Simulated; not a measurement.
# SnS: the cost of one run

Program: an electronic-structure code. Level of theory: DFT LDA, scalar-relativistic, plane waves, PAW. These are calculated values, not measurements.

The COD cell was measured well above room temperature, so it is larger than a cold one.

4 further runs of the same task are left out: 2 that didn't finish, 2 set aside as unsound or not needed.

## 1. Starting point

It takes space group Cmcm (No. 63, orthorhombic). Conventional cell: a = 4.004 Å, b = 11.170 Å, c = 4.002 Å, α = 90.00°, β = 90.00°, γ = 90.00°. Sn (site symmetry m2m) has 5 S at 2.57 to 2.84 Å as nearest neighbours. S (site symmetry m2m) has 5 Sn at 2.57 to 2.84 Å as nearest neighbours.

Coordinates:

```
Sn S
1.0
     4.00376    0.00000   -4.00248
     4.00376    0.00000    4.00248
     2.00188   -5.58518    0.00000
Sn S
4 4
Direct
  0.93620 0.18620 0.75519
  0.43620 0.68620 0.75519
  0.06380 0.81380 0.24481
  0.56380 0.31380 0.24481
  0.05143 0.30143 0.29427
  0.55143 0.80143 0.29427
  0.94857 0.69857 0.70573
  0.44857 0.19857 0.70573
```

It is built from the cell relaxed beforehand with the same method (22.38 Å³/atom).

## 2. The reference: the undisturbed cell on the scan's mesh

File input.yaml:

```yaml
crystal:
  lattice:
    - [4.0037585728, 0.0, -4.0024821351]
    - [4.0037585728, 0.0, 4.0024821351]
    - [2.0018792864, -5.585178739, 0.0]
  atoms:
    - { symbol: Sn, position: [0.9362013366, 0.1862013366, 0.7551946534] }
    - { symbol: Sn, position: [0.4362013366, 0.6862013366, 0.7551946534] }
    - { symbol: Sn, position: [0.0637986634, 0.8137986634, 0.2448053466] }
    - { symbol: Sn, position: [0.5637986634, 0.3137986634, 0.2448053466] }
    - { symbol: S, position: [0.0514315942, 0.3014315942, 0.2942736234] }
    - { symbol: S, position: [0.5514315942, 0.8014315942, 0.2942736234] }
    - { symbol: S, position: [0.9485684058, 0.6985684058, 0.7057263766] }
    - { symbol: S, position: [0.4485684058, 0.1985684059, 0.7057263766] }
basis:
  ecutwfc: 420
kpoints:
  mp_grid: { grid: [6, 6, 6] }
hamiltonian:
  xc: lda
scf:
  occupations: { method: gaussian, width: 0.15 }
output:
  forces: true
  stress: true
  eigenvalues: true
```

The run is started by

```
> dft run input.yaml --threads 1 --pin off --max-ram 2560MiB --backend cpu --events-out ev --progress --plain --runs-dir out
```

Q: Estimate wall time and peak memory on 1 thread of Intel Xeon 6975P-C (Granite Rapids), shared host.

About 18 s, with a peak of 0.69 GiB.
